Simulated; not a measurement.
# O on a Ti(110) slab cut from the Fm-3m phase: a line through a two-coordinate scan

One line of a two-coordinate grid on O on a Ti(110) slab cut from the Fm-3m phase (4 atoms of substrate and one adsorbate in a 1 × 1 cell): position of O5 along the second surface vector, from above Ti4 is varied, at position of O5 along the first surface vector, from above Ti4 = 0.500.

Program: an electronic-structure code. Level of theory: DFT PBE, scalar-relativistic, plane waves, PAW. These are calculated values, not measurements.

4 further runs of the same task are left out: 4 set aside as unsound or not needed. Runs told in other sessions of the task aren't counted.

## 1. The starting structure

It takes space group Pmm2 (No. 25, orthorhombic). The conventional cell has a = 2.908 Å, b = 4.112 Å, c = 19.654 Å, α = 90.00°, β = 90.00°, γ = 90.00°. Ti (site symmetry mm2) has 7 Ti at 2.76 to 2.91 Å in its first shell of neighbours. Around Ti (site symmetry mm2) lie 11 Ti at 2.70 to 2.91 Å. Ti (site symmetry mm2) has 11 Ti at 2.76 to 2.91 Å in its first shell of neighbours. Ti (site symmetry mm2) has 2 O at 1.91 Å in its first shell of neighbours. Around O (site symmetry mm2) lie 2 Ti at 1.91 Å.

Coordinates:

```
CELL_PARAMETERS angstrom
2.90754 0.00000 0.00000
0.00000 4.11189 0.00000
0.00000 0.00000 19.65357
ATOMIC_POSITIONS crystal
Ti 0.50000 0.50000 0.20353
Ti 0.00000 0.00000 0.27750
Ti 0.50000 0.50000 0.34395
Ti 0.00000 0.00000 0.41486
O 0.50000 0.00000 0.47796
```

This is the geometry of the first run shown, built on a cell relaxed beforehand with the same method.

## 2. Plan of the line

Atoms count from 1 in the order of the input.

O is moved over the surface cell; relaxed at each place: the height of the adsorbate's atoms; substrate rigid; the origin of the map has the adsorbate above Ti4.

- position of O5 along the first surface vector, from above Ti4: 6 values from 0.000 to 0.833, periodic
- position of O5 along the second surface vector, from above Ti4: 10 values from 0.0 to 0.9, periodic

Relaxed at each point: the height of the adsorbate's atoms; substrate rigid. Points are written as (first, second).

The two vectors of the plane (Å): (2.908, 0.000, 0.000); (0.000, 4.112, 0.000).

## 3. Grid point (3/6, 0/10) of the map's two axes

The input, input.yaml:

```yaml
crystal:
  lattice:
    - [2.9075446938, 0.0, 0.0]
    - [0.0, 4.1118891392, 0.0]
    - [0.0, 0.0, 19.6535692687]
  atoms:
    - { symbol: Ti, position: [0.5, 0.5, 0.2035253722] }
    - { symbol: Ti, position: [0.0, 0.0, 0.2774952616] }
    - { symbol: Ti, position: [0.5, 0.5, 0.3439484703] }
    - { symbol: Ti, position: [0.0, 0.0, 0.414864555] }
    - { symbol: O, position: [0.5, 0.0, 0.4779574204] }
basis:
  ecutwfc: 420
kpoints:
  mp_grid: { grid: [9, 7, 1] }
hamiltonian:
  xc: pbe
  pseudopotentials: { kind: paw, paw: { folder: soft_1 } }
scf:
  occupations: { method: gaussian, width: 0.1 }
output:
  forces: true
  eigenvalues: true
relax:
  adjacent_minimum: "off"
  f_tol: 0.025
  max_steps: 16
  constraints: [{ sites: [0, 1, 2, 3] }, { sites: [4], fix: xy }]
efield:
  axis: 3
  dipole_correction: true
  ramp_width: 0.04
```

Started as:

```bash
$ dft run input.yaml --threads 1 --pin off --max-ram 3072MiB --backend cpu --events-out ev --progress --plain --runs-dir out
```

Output (excerpt; [...] marks lines left out):

```text
Warning: RAYON_NUM_THREADS=1 ignored (pool sized by the plan → 1); use --threads N
[...]
Pseudopotentials: kind: paw
Pseudopotential: Ti, paw, valence charge 12, recommended cutoff 420 eV (normal), <dir>
Pseudopotential: O, paw, valence charge 6, recommended cutoff 420 eV (normal), <dir>
Functional definition: PBE
[...]
Crystal: 5 atoms, lattice volume = 234.968 Å³
Basis set: ecut = 420 eV, 4573 PW (Γ), exchange–correlation on 40×60×270 points (8 copies of the dense FFT grid, shifted against one another)
Bands: 33, of which v1, the nominal top of the filled ones, is band 27 counted from 1 (26 counted from 0)
Symmetry: 4 space group operations
Space group: Pmm2 (ITA 25), of the structure as read, at distance tolerance 6.2e-5 Å
k-points: 20 of 63
[...]
SCF iter   1: F=—  HF=-10570.307701 eV  |F-HF|=—  |Δ(HF+E_count)|=         —  Δρ=7.51e-2  dr2=4.74e1  ethr=3.10e-3  p=0.000 e·Å  D=5.50e-7 V/Å  ΔV_dip=-0.00 eV  dr2_dipole=8.84e0  V_vac-E_F(+/−)=7.91/7.91 eV  ⟨swp⟩=9.3  Hψ=3328  notcnv=0
[...]
relax step   1: F+E_penalty+E_count = -10565.11084096 eV  Δ(F+E_penalty+E_count) = +0.000e0 eV  max|allowed force component| = 3.236e0 eV/Å  Δτ_max = 0.0000 Å  (11 SCF iters, dr2 threshold 1.56e-5 eV, accepted)
[...]
relax step   4: F+E_penalty+E_count = -10565.42889918 eV  Δ(F+E_penalty+E_count) = -8.346e-4 eV  max|allowed force component| = 3.040e-3 eV/Å  Δτ_max = 0.0090 Å  (5 SCF iters, dr2 threshold 2.12e-6 eV, accepted)
[...]
relax step   5: F+E_penalty+E_count = -10565.42889982 eV  Δ(F+E_penalty+E_count) = -6.343e-7 eV  max|allowed force component| = 3.185e-3 eV/Å  Δτ_max = 0.0000 Å  (3 SCF iters, accepted)
SCF converged after 3 iterations
Free energy (F): -10565.428900 eV
[...]
E sigma→0 (E₀):  -10565.413287 eV
Entropy (-TS):   -0.031226 eV (-6.245 meV/atom)
Fermi energy:    1.078880 eV
Dipole field:    D = -0.121796 V/Å  (p = -0.158155 e·Å, saw-weighted, corrected)
Work function:   Φ+ = 5.7958 eV   Φ− = 3.4020 eV
Levels:          The Fermi level and band energies are counted from a zero that moves with the ramp; work functions are not
[...]
--- Forces (eV/Å), atoms counted from 1 ---
  atom   1  Ti     0.00000000     0.00000000     0.36275489
  atom   2  Ti     0.00000000     0.00000000    -0.45929289
  atom   3  Ti     0.00000000     0.00000000    -1.46183877
  atom   4  Ti     0.00000000     0.00000000     1.55528749
  atom   5  O      0.00000000     0.00000000     0.00318546
[...]
--- Band table (eV; the first three rows and the last of 20) ---
[...]
--- Relaxed structure (5 steps of the walk, 5 accepted, 0 SCFs on fresh bases) ---
  F+E_penalty+E_count = -10565.42889982 eV   max|allowed force component| = 3.185e-3 eV/Å
  atoms:
    - { symbol: Ti, position: [0.5000000000000001, 0.5, 0.2035253722] }
    - { symbol: Ti, position: [0.0, 0.0, 0.2774952616] }
    - { symbol: Ti, position: [0.5000000000000001, 0.5, 0.3439484703] }
    - { symbol: Ti, position: [0.0, 0.0, 0.414864555] }
    - { symbol: O, position: [0.5000000000000001, 0.0, 0.4685392497526509] }
```

It took 78 s on 1 thread of Arm Neoverse V2, shared host; peak memory 0.45 GiB.

Step by step:

| step | energy from step 1 (eV/cell) | largest force component (eV/Å) |
| --- | --- | --- |
| 1 | 0.0000 | 3.2363 |
| 2 | -0.2708 | 1.3480 |
| 3 | -0.3172 | 0.1841 |
| 4 | -0.3181 | 0.0030 |
| 5 | -0.3181 | 0.0032 |

Step 1 is the start.

A dipole layer in the vacuum cancels the field that periodic copies would set up if the slab's two faces differ.

Atoms 1, 2, 3, 4, counted from 1, stay fixed.

Read from this run: work function 5.80 eV (top face), 3.40 eV (bottom face); dipole along +c -0.158 e·Å per cell.

## 4. Point (3/6, 1/10) of the map's two axes

input.yaml, as its differences from that of step 3:

```diff
@@ -10,3 +10,3 @@
     - { symbol: Ti, position: [0.0, 0.0, 0.414864555] }
-    - { symbol: O, position: [0.5, 0.0, 0.4779574204] }
+    - { symbol: O, position: [0.5, 0.1, 0.4759221666] }
 basis:
```

Started as:

```bash
$ dft run input.yaml --threads 1 --pin off --max-ram 3072MiB --backend cpu --events-out ev --progress --plain --runs-dir out
```

Output (excerpt; [...] marks lines left out):

```text
[...]
relax step   4: F+E_penalty+E_count = -10565.46789338 eV  Δ(F+E_penalty+E_count) = -2.799e-4 eV  max|allowed force component| = 2.090e-3 eV/Å  Δτ_max = 0.0055 Å  (6 SCF iters, accepted)
SCF converged after 6 iterations
Free energy (F): -10565.467893 eV
[...]
E sigma→0 (E₀):  -10565.453059 eV
Entropy (-TS):   -0.029669 eV (-5.934 meV/atom)
Fermi energy:    1.215189 eV
Dipole field:    D = -0.104767 V/Å  (p = -0.136042 e·Å, saw-weighted, corrected)
Work function:   Φ+ = 5.4408 eV   Φ− = 3.3817 eV
Levels:          The Fermi level and band energies are counted from a zero that moves with the ramp; work functions are not
[...]
--- Forces (eV/Å), atoms counted from 1 ---
  atom   1  Ti     0.00000000     0.04939749     0.35643139
  atom   2  Ti     0.00000000    -0.10289893    -0.40547225
  atom   3  Ti     0.00000000    -0.12038097    -1.14359017
  atom   4  Ti     0.00000000    -0.01626817     1.19054009
  atom   5  O      0.00000000     0.19014707     0.00208975
[...]
--- Band table (eV; the first three rows and the last of 20) ---
[...]
--- Relaxed structure (4 steps of the walk, 4 accepted, 0 SCFs on fresh bases) ---
  F+E_penalty+E_count = -10565.46789338 eV   max|allowed force component| = 2.090e-3 eV/Å
  atoms:
    - { symbol: Ti, position: [0.5000000000000001, 0.5, 0.2035253722] }
    - { symbol: Ti, position: [0.0, 0.0, 0.2774952616] }
    - { symbol: Ti, position: [0.5000000000000001, 0.5, 0.3439484703] }
    - { symbol: Ti, position: [0.0, 0.0, 0.414864555] }
    - { symbol: O, position: [0.5000000000000001, 0.1, 0.46451173469291834] }
```

Wall time 75 s (1 thread of Arm Neoverse V2, shared host); peak memory 0.45 GiB.

The relaxation lowered the energy by 0.402 eV over 4 steps; the largest move was 0.22 Å.

From the log: work function 5.44 eV (top face), 3.38 eV (bottom face); dipole along +c -0.136 e·Å per cell.

## 5. Point (3/6, 2/10) of the map's two axes

input.yaml, as its differences from that of step 4:

```diff
@@ -10,3 +10,3 @@
     - { symbol: Ti, position: [0.0, 0.0, 0.414864555] }
-    - { symbol: O, position: [0.5, 0.1, 0.4759221666] }
+    - { symbol: O, position: [0.5, 0.2, 0.4677811518] }
 basis:
```

Started as:

```bash
$ dft run input.yaml --threads 1 --pin off --max-ram 3072MiB --backend cpu --events-out ev --progress --plain --runs-dir out
```

Output (excerpt; [...] marks lines left out):

```text
Warning: RAYON_NUM_THREADS=1 ignored (pool sized by the plan → 1); use --threads N
[...]
[... 4 set-up lines as earlier in the session ...]
[...]
Crystal: 5 atoms, lattice volume = 234.968 Å³
Basis set: ecut = 420 eV, 4573 PW (Γ), exchange–correlation on 40×60×270 points (8 copies of the dense FFT grid, shifted against one another)
Bands: 33, of which v1, the nominal top of the filled ones, is band 27 counted from 1 (26 counted from 0)
Symmetry: 2 space group operations
Space group: Pm (ITA 6), of the structure as read, at distance tolerance 6.2e-5 Å
k-points: 20 of 63 (time reversal used)
[...]
Work function:   Φ+ = 4.2875 eV   Φ− = 3.3351 eV
Levels:          The Fermi level and band energies are counted from a zero that moves with the ramp; work functions are not
[...]
--- Forces (eV/Å), atoms counted from 1 ---
  atom   1  Ti     0.00000000     0.04941054     0.29848086
  atom   2  Ti     0.00000000    -0.16088002    -0.36934635
  atom   3  Ti     0.00000000    -0.54560332    -0.37530990
  atom   4  Ti     0.00000000     0.35031191     0.43103004
  atom   5  O      0.00000000     0.30668790     0.01533744
[...]
--- Band table (eV; the first three rows and the last of 20) ---
[...]
--- Relaxed structure (4 steps of the walk, 4 accepted, 0 SCFs on fresh bases) ---
  F+E_penalty+E_count = -10565.58406241 eV   max|allowed force component| = 1.534e-2 eV/Å
  atoms:
    - { symbol: Ti, position: [0.5000000000000001, 0.5, 0.2035253722] }
    - { symbol: Ti, position: [0.0, 0.0, 0.2774952616] }
    - { symbol: Ti, position: [0.5000000000000001, 0.5, 0.3439484703] }
    - { symbol: Ti, position: [0.0, 0.0, 0.414864555] }
    - { symbol: O, position: [0.5000000000000001, 0.2, 0.4511736702710654] }
```

Run time: 72 s. Hardware: 1 thread of Arm Neoverse V2, shared host; peak memory 0.45 GiB.

Relaxation path:

```
step  E - E(step 1) (eV/cell)  largest force component (eV/Å)
   1                   0.0000                          3.2209
   2                  -0.4521                          1.3479
   3                  -0.5394                          0.0162
   4                  -0.5394                          0.0153
```

Step 1 is the start.

Read from this run: work function 4.29 eV (top face), 3.34 eV (bottom face); dipole along +c -0.063 e·Å per cell.

(Continued in part 2 of 2.)
